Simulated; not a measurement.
**ZrPbO3: a tetragonal deformation path**

One table from this session's results is given with a row withheld; the runs are named, their logs left out.

Method: DFT LDA, scalar-relativistic, plane waves, PAW.

### Starting point

The structure is cubic, space group Pm-3m (No. 221). The conventional cell has a = 4.209 Å, b = 4.209 Å, c = 4.209 Å, α = 90.00°, β = 90.00°, γ = 90.00°. Zr (site symmetry m-3m) has 6 O at 2.10 Å as nearest neighbours. Pb (site symmetry m-3m) is surrounded by 12 O at 2.98 Å. Around O (site symmetry 4/mmm) lie 2 Zr at 2.10 Å and 4 Pb at 2.98 Å.

Structure file:

```cif
data_structure
_symmetry_space_group_name_H-M 'P 1'
_symmetry_Int_Tables_number 1
_cell_length_a 4.2089
_cell_length_b 4.2089
_cell_length_c 4.2089
_cell_angle_alpha 90.000
_cell_angle_beta 90.000
_cell_angle_gamma 90.000
_cell_volume 74.56
loop_
_atom_site_label
_atom_site_type_symbol
_atom_site_fract_x
_atom_site_fract_y
_atom_site_fract_z
_atom_site_occupancy
Zr1 Zr 0.00000 0.00000 0.00000 1
Pb1 Pb 0.50000 0.50000 0.50000 1
O1 O 0.50000 0.00000 0.00000 1
O2 O 0.00000 0.00000 0.50000 1
O3 O 0.00000 0.50000 0.00000 1
```

Source of the structure: the Materials Project (structure only).

Set-up of the first run:

The input, input.yaml:

```yaml
crystal:
  lattice:
    - [4.208933, 0.0, 0.0]
    - [0.0, 4.208933, 0.0]
    - [0.0, 0.0, 4.208933]
  atoms:
    - { symbol: Zr, position: [0.0, 0.0, 0.0] }
    - { symbol: Pb, position: [0.5, 0.5, 0.5] }
    - { symbol: O, position: [0.5, 0.0, 0.0] }
    - { symbol: O, position: [0.0, 0.0, 0.5] }
    - { symbol: O, position: [0.0, 0.5, 0.0] }
basis:
  ecutwfc: 420
kpoints:
  mp_grid: { grid: [4, 4, 4] }
hamiltonian:
  xc: lda
scf:
  occupations: { method: gaussian, width: 0.1 }
output:
  forces: true
  stress: true
  eigenvalues: true
```

Among the steps run: Quick check of gap, pressure and forces; The reference: the undisturbed cell on the scan's mesh; Point ρ = 0.707; At ρ = 1.414; At ρ = 0.850; Point ρ = 1.200; At ρ = 0.780; Point ρ = 1.300; At ρ = 0.920; ρ = 1.100; Point ρ = 0.650; At ρ = 1.500; Point ρ = 0.960.

One table of the session follows, with a row left open; its other results are not shown here.

The scan, with free energies counted from the undisturbed cell:

| ρ | ΔE (meV/atom) | pressure (GPa) | gap on the mesh (eV) |
| --- | --- | --- | --- |
| 0.650 | 2049.4 | 36.1 | 0.00 |
| 0.707 | 1193.0 | 20.9 | 0.00 |
| 0.780 | 522.7 | 5.6 | 0.00 |
| 0.850 | 192.1 | -4.3 | 1.19 |
| 0.920 | ? | ? | ? |
| 0.960 | 9.9 | -10.8 | 1.97 |
| 1.000 | 0.0 | -11.2 | 2.17 |
| 1.100 | 46.2 | -9.1 | 1.82 |
| 1.200 | 160.0 | -3.5 | 1.47 |
| 1.300 | 324.0 | 4.4 | 1.15 |
| 1.414 | 565.2 | 15.6 | 0.81 |
| 1.500 | 783.5 | 25.2 | 0.40 |

Q: Estimate the row for ρ = 0.920 from the others.

Worked estimate for «ΔE (meV/atom)». A straight line through the neighbours (0.850, 192.1) and (0.960, 9.9) gives 192.1 + (9.9 − 192.1) × (0.920 − 0.850) / (0.960 − 0.850) = 76.2; a parabola fitted to 4 rows on both sides gives 29.4.

As computed: ΔE (meV/atom): 44.2; pressure (GPa): -9.5; gap on the mesh (eV): 1.75. In «ΔE (meV/atom)» the line misses by +32.0 and the parabola by -14.8.

Where the gap reads zero, the mesh chosen for the insulator is on the coarse side.

Limits of these values: Spin-orbit coupling is left out, which matters for the bands of Pb.

Run times: 13 of the runs behind this (LDA single point; inputs of 5 atoms) took 3.2 to 8.2 s of wall time each (median 7.2 s), on one thread of Intel Xeon at 2.7 GHz (where recorded). Some hosts were shared, so the times are rough. The program was a development build.
